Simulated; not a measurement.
# CH4BNSe: single points with varied inputs

Aim: run CH4BNSe under a spread of inputs, and see what each costs and gives.

Program: an electronic-structure code, Gaussian basis. Level of theory: the settings change from run to run. These are calculated values, not measurements.

## 1. The geometry

An earlier PBE0-D4 in a triple-zeta def2 set relaxation fixed the geometry.

SMILES `C=NB[SeH]`, 8 atoms, charge 0, spin multiplicity 1.

Atoms are counted from 1 here; the program's logs count them from 0.

Bond lengths: C1–N2 1.240 Å, C1–H5 1.095 Å, C1–H6 1.095 Å, N2–B3 1.355 Å, B3–Se4 1.961 Å, B3–H7 1.192 Å, Se4–H8 1.466 Å. Angles: N2–C1–H5 121.6°, N2–C1–H6 121.6°, H5–C1–H6 116.8°, C1–N2–B3 179.6°, N2–B3–Se4 119.6°, N2–B3–H7 120.2°, Se4–B3–H7 120.3°, B3–Se4–H8 94.1°.

## 2. wB97/aug-cc-pVDZ

Set apart from the defaults: atoms shaken by 0.15 Å.

Input file in.yaml:

```yaml
crystal:
  periodic: [false, false, false]
  atoms:
    - {symbol: C, position_ang: [-0.310990, 1.636150, -0.183414]}
    - {symbol: N, position_ang: [-0.105364, 0.453659, -0.327117]}
    - {symbol: B, position_ang: [0.261098, -0.718880, -0.351622]}
    - {symbol: Se, position_ang: [0.416014, -1.873804, 1.696116]}
    - {symbol: H, position_ang: [0.343042, 2.572675, 0.089276]}
    - {symbol: H, position_ang: [-1.699312, 1.799889, 0.007933]}
    - {symbol: H, position_ang: [0.331687, -1.316940, -1.191367]}
    - {symbol: H, position_ang: [0.714516, -2.752988, 0.620022]}
basis:
  gaussian: {orbitals: aug-cc-pVDZ}
hamiltonian: {xc: {name: wB97}}
```

Run with:

```
> dft run in.yaml --threads 2 --pin off --events-out ev --progress --plain --max-ram 4352MiB
```

The log of the run:

```text
Functional definition: wB97
  name "wB97"
  cite "Chai & Head-Gordon, J. Chem. Phys. 128, 084106 (2008) doi:10.1063/1.2834918"
  cite "Becke, J. Chem. Phys. 107, 8554 (1997) doi:10.1063/1.475007"
  parameter omega = 0.4/bohr
  parameter cx1 = 1.13116
  parameter cx2 = -2.74915
  parameter cx3 = 12.0900
  parameter cx4 = -5.71642
  parameter css1 = -2.55352
  parameter css2 = 11.8926
  parameter css3 = -26.9452
  parameter css4 = 17.0927
  parameter cos1 = 3.99051
  parameter cos2 = -17.0066
  parameter cos3 = 1.07292
  parameter cos4 = 8.88211
  # The coefficients of nought are those of the uniform gas.
  exchange = spin_sum(e_x_unif_sr(omega)*poly(b97_u_x, 1, cx1, cx2, cx3, cx4)) + exact_x_lr(omega)
  correlation = spin_sum(e_c_pw_same_spin*poly(b97_u_same, 1, css1, css2, css3, css4))
      + integral(e_c_pw_opposite_spin*poly(b97_u_opposite, 1, cos1, cos2, cos3, cos4))
1356 factors; their error is unknown
695 factors; integrals over basis functions are off by at most 2.4e-5 eV
mean field evaluation 1: about -68613.7550 eV, gradient 4.5e1 eV
mean field evaluation 2: about -68613.9915 eV, gradient 4.5e1 eV
mean field evaluation 4: about -68618.1330 eV, gradient 1.8e0 eV
mean field evaluation 8: about -68618.1444 eV, gradient 1.3e-1 eV
mean field evaluation 16: about -68618.1034 eV, gradient 3.3e-4 eV
mean field -68618.10341891 eV, -2521.6687896240 hartree, gradient 4.9e-5 eV, S^2 0.000000; 0 other end points of the search recorded, 0 dependent functions left out
reference -68618.10339928 eV, -2521.6687889024 hartree; 28, 28 occupied and 113, 113 virtual orbitals, 1356 factors
Total energy: -68618.10339928 eV, -2521.6687889024 hartree
```

It took 8 s on 2 threads of Arm Neoverse V1, shared host.

## 3. r2SCANh/def2-TZVPD

This run has atoms shaken by 0.03 Å, D3(BJ) dispersion, high accuracy.

Input file in.yaml:

```yaml
crystal:
  periodic: [false, false, false]
  atoms:
    - {symbol: C, position_ang: [-0.418746, 1.832818, -0.109433]}
    - {symbol: N, position_ang: [-0.082990, 0.607819, -0.164469]}
    - {symbol: B, position_ang: [0.151594, -0.769899, -0.295947]}
    - {symbol: Se, position_ang: [0.270446, -1.771846, 1.386500]}
    - {symbol: H, position_ang: [0.321047, 2.521200, 0.022175]}
    - {symbol: H, position_ang: [-1.406666, 2.074631, -0.196327]}
    - {symbol: H, position_ang: [0.548191, -1.235621, -1.341207]}
    - {symbol: H, position_ang: [0.706539, -3.088599, 0.683978]}
basis:
  gaussian: {orbitals: def2-TZVPD}
hamiltonian: {xc: {name: r2SCANh}, dispersion: d3bj}
accuracy: high
output: {forces: true}
```

Launched as before.

The log of the run (excerpt; [...] marks lines left out):

```text
Warning: the engine holds no damping parameters fitted to this dispersion correction and functional, so the run takes those fitted to r2scanh beside the three-body term, which d3bj leaves out (hamiltonian.dispersion, under Limitations)
Functional definition: r2SCANh
  name "r2SCANh"
  cite "Bursch, Neugebauer, Ehlert & Grimme, J. Chem. Phys. 156, 134105 (2022) doi:10.1063/5.0086040"
  cite "Furness, Kaplan, Ning, Perdew & Sun, J. Phys. Chem. Lett. 11, 8208 (2020) doi:10.1021/acs.jpclett.0c02405"
  cite "Furness, Kaplan, Ning, Perdew & Sun, J. Phys. Chem. Lett. 11, 9248 (2020) doi:10.1021/acs.jpclett.0c03077"
  parent r2scan
[...]
3256 factors; integrals over basis functions are off by at most 4.8e-9 eV
[...]
mean field -68616.89787510 eV, -2521.6244867059 hartree, gradient 1.5e-8 eV, S^2 0.000000; 0 other end points of the search recorded, 0 dependent functions left out
[...]
reference -68616.89787670 eV, -2521.6244867647 hartree; 28, 28 occupied and 176, 176 virtual orbitals, 3256 factors
Total energy: -68616.94381052 eV, -2521.6261748016 hartree
Atom 0 at    -0.418746     1.832818    -0.109433 Å, force     1.169727    -4.855974    -0.191640 eV/Å
Atom 1 at    -0.082990     0.607819    -0.164469 Å, force    -0.199579    -0.368563    -0.506625 eV/Å
Atom 2 at     0.151594    -0.769899    -0.295947 Å, force     0.485377     1.958259     0.220931 eV/Å
Atom 3 at     0.270446    -1.771846     1.386500 Å, force     0.329548    -1.556056    -0.838108 eV/Å
Atom 4 at     0.321047     2.521200     0.022175 Å, force     1.855104     2.256742     0.414833 eV/Å
Atom 5 at    -1.406666     2.074631    -0.196327 Å, force    -2.675164     1.035662    -0.225595 eV/Å
Atom 6 at     0.548191    -1.235621    -1.341207 Å, force    -0.491504     0.169198     0.350961 eV/Å
Atom 7 at     0.706539    -3.088599     0.683978 Å, force    -0.473509     1.360731     0.775244 eV/Å
Dipole moment:    -0.103003     0.416433    -0.157831 e Å
```

Run time: 40 s. Hardware: 2 threads of Arm Neoverse V1, shared host; peak memory 1.2 GiB.

Largest force 4.999 eV/Å, dipole 2.20 D.

## 4. B2PLYP/aug-cc-pVDZ

Options: unrestricted orbitals, atoms shaken by 0.03 Å, the search for lower states set to off.

Input file in.yaml:

```yaml
crystal:
  periodic: [false, false, false]
  atoms:
    - {symbol: C, position_ang: [-0.388987, 1.741848, -0.125749]}
    - {symbol: N, position_ang: [-0.053836, 0.473914, -0.160049]}
    - {symbol: B, position_ang: [0.195810, -0.757292, -0.253253]}
    - {symbol: Se, position_ang: [0.216684, -1.854261, 1.363533]}
    - {symbol: H, position_ang: [0.340379, 2.498618, 0.082610]}
    - {symbol: H, position_ang: [-1.385632, 2.097538, -0.197340]}
    - {symbol: H, position_ang: [0.481842, -1.330043, -1.298188]}
    - {symbol: H, position_ang: [0.666567, -3.042192, 0.664595]}
basis:
  gaussian: {orbitals: aug-cc-pVDZ}
magnetization: {spin_polarized: true, initial_magnetization: 0}
hamiltonian: {xc: {name: B2PLYP}}
scf: {lower_state_search: off}
output: {forces: true}
```

Same command.

The log of the run (excerpt; [...] marks lines left out):

```text
Functional definition: B2PLYP
  name "B2PLYP"
  cite "Grimme, J. Chem. Phys. 124, 034108 (2006) doi:10.1063/1.2148954"
  cite "Becke, Phys. Rev. A 38, 3098 (1988) doi:10.1103/PhysRevA.38.3098"
  cite "Lee, Yang & Parr, Phys. Rev. B 37, 785 (1988) doi:10.1103/PhysRevB.37.785"
[...]
1441 factors; integrals over basis functions are off by at most 9.3e-4 eV
[...]
mean field -68597.98918113 eV, -2520.9296050195 hartree, gradient 7.1e-6 eV, S^2 0.000000; 0 other end points of the search recorded, 0 dependent functions left out
12 core orbitals not correlated: weight in the atoms' cores, before any rotation towards them, 1.000 or more for the frozen orbitals, at most 0.000 for the correlated occupied ones
reference -68597.98937497 eV, -2520.9296121430 hartree; 16, 16 occupied and 113, 113 virtual orbitals, 1441 factors
second order -18.34465160 eV of doubles, -0.00000000 eV of singles
[...]
Total energy: -68602.94243090 eV, -2521.1116335912 hartree
Atom 0 at    -0.388987     1.741848    -0.125749 Å, force     1.555303    -3.652788     0.350319 eV/Å
Atom 1 at    -0.053836     0.473914    -0.160049 Å, force    -2.306632     9.343941     0.028752 eV/Å
Atom 2 at     0.195810    -0.757292    -0.253253 Å, force     1.480057    -6.018767    -1.145072 eV/Å
Atom 3 at     0.216684    -1.854261     1.363533 Å, force    -0.137351    -0.098143     0.778551 eV/Å
Atom 4 at     0.340379     2.498618     0.082610 Å, force     0.870189     0.453414     0.027884 eV/Å
Atom 5 at    -1.385632     2.097538    -0.197340 Å, force    -1.409442    -0.026682    -0.269731 eV/Å
Atom 6 at     0.481842    -1.330043    -1.298188 Å, force    -0.173568     0.430845     0.407111 eV/Å
Atom 7 at     0.666567    -3.042192     0.664595 Å, force     0.121444    -0.431819    -0.177813 eV/Å
Dipole moment:    -0.106162     0.534852    -0.182916 e Å
Checks for a lower state left out: starts, cluster_reference, orbital_swaps, neighbouring_geometries, increment
```

Run time: 30 s. Hardware: 2 threads of Arm Neoverse V1, shared host; peak memory 0.86 GiB.

Largest force 9.624 eV/Å, dipole 2.76 D, ⟨S²⟩ 0.000.

## 5. B97M-V/STO-3G

Options: unrestricted orbitals, a point charge of 1.00 e beside it, high accuracy.

Input file in.yaml:

```yaml
crystal:
  periodic: [false, false, false]
  atoms:
    - {symbol: C, position_ang: [-0.404207, 1.744374, -0.122543]}
    - {symbol: N, position_ang: [-0.096525, 0.545759, -0.196594]}
    - {symbol: B, position_ang: [0.233159, -0.766211, -0.270455]}
    - {symbol: Se, position_ang: [0.286882, -1.844723, 1.366772]}
    - {symbol: H, position_ang: [0.352155, 2.522598, 0.026008]}
    - {symbol: H, position_ang: [-1.445109, 2.075638, -0.203874]}
    - {symbol: H, position_ang: [0.489480, -1.261096, -1.324341]}
    - {symbol: H, position_ang: [0.676266, -3.073541, 0.669127]}
basis:
  gaussian: {orbitals: STO-3G, point_charges: [{charge: 1.00, position_ang: [4.150, -0.437, -0.810]}]}
magnetization: {spin_polarized: true, initial_magnetization: 0}
hamiltonian: {xc: {name: B97M-V}}
accuracy: high
output: {forces: true}
```

Same command.

The log of the run (excerpt; [...] marks lines left out):

```text
Functional definition: B97M-V
  name "B97M-V"
  cite "Mardirossian & Head-Gordon, J. Chem. Phys. 142, 074111 (2015) doi:10.1063/1.4907719"
  cite "Becke, J. Chem. Phys. 107, 8554 (1997) doi:10.1063/1.475007"
  cite "Vydrov & Van Voorhis, J. Chem. Phys. 133, 244103 (2010) doi:10.1063/1.3521275"
  # Of w^i u^j: cxij and so on, Table III.
[...]
  gx(w, u) = cx00 + cx01*u + cx02*u^2 + (cx10 + cx11*u)*w
  gss(w, u) = css00 + css02*u^2 + css10*w + (css32*w^3 + css42*w^4)*u^2
  gos(w, u) = cos00 + cos01*u + cos03*u^3 + cos10*w + cos32*w^3*u^2
[...]
      + integral(e_c_pw_mod_opposite_spin*gos(b97_w_opposite, b97_u_opposite)) + vv10(b, c)
617 factors; integrals over basis functions are off by at most 2.5e-8 eV
[...]
mean field -67847.23752136 eV, -2493.3399904007 hartree, gradient 6.3e-9 eV, S^2 0.000000; 0 other end points of the search recorded, 0 dependent functions left out
[...]
reference -67847.23752502 eV, -2493.3399905350 hartree; 28, 28 occupied and 9, 9 virtual orbitals, 617 factors
Total energy: -67847.23752502 eV, -2493.3399905350 hartree
Atom 0 at    -0.404207     1.744374    -0.122543 Å, force    -0.724314     2.300470     0.118720 eV/Å
Atom 1 at    -0.096525     0.545759    -0.196594 Å, force     1.010929    -3.024149    -0.349067 eV/Å
Atom 2 at     0.233159    -0.766211    -0.270455 Å, force    -0.088713    -0.928708     0.417938 eV/Å
Atom 3 at     0.286882    -1.844723     1.366772 Å, force     0.155786     0.428630    -0.777924 eV/Å
Atom 4 at     0.352155     2.522598     0.026008 Å, force     0.268500     0.540395     0.095358 eV/Å
Atom 5 at    -1.445109     2.075638    -0.203874 Å, force    -0.462367     0.325859    -0.024516 eV/Å
Atom 6 at     0.489480    -1.261096    -1.324341 Å, force    -0.023763     0.334334     0.512563 eV/Å
Atom 7 at     0.676266    -3.073541     0.669127 Å, force    -0.084454     0.042930    -0.010453 eV/Å
Dipole moment:    -0.115753     0.318956    -0.149299 e Å
```

Run time: 34 s. Hardware: 2 threads of Arm Neoverse V1, shared host; peak memory 0.74 GiB.

Largest force 3.208 eV/Å, dipole 1.78 D, ⟨S²⟩ 0.000.

[end of part 1 of 2]
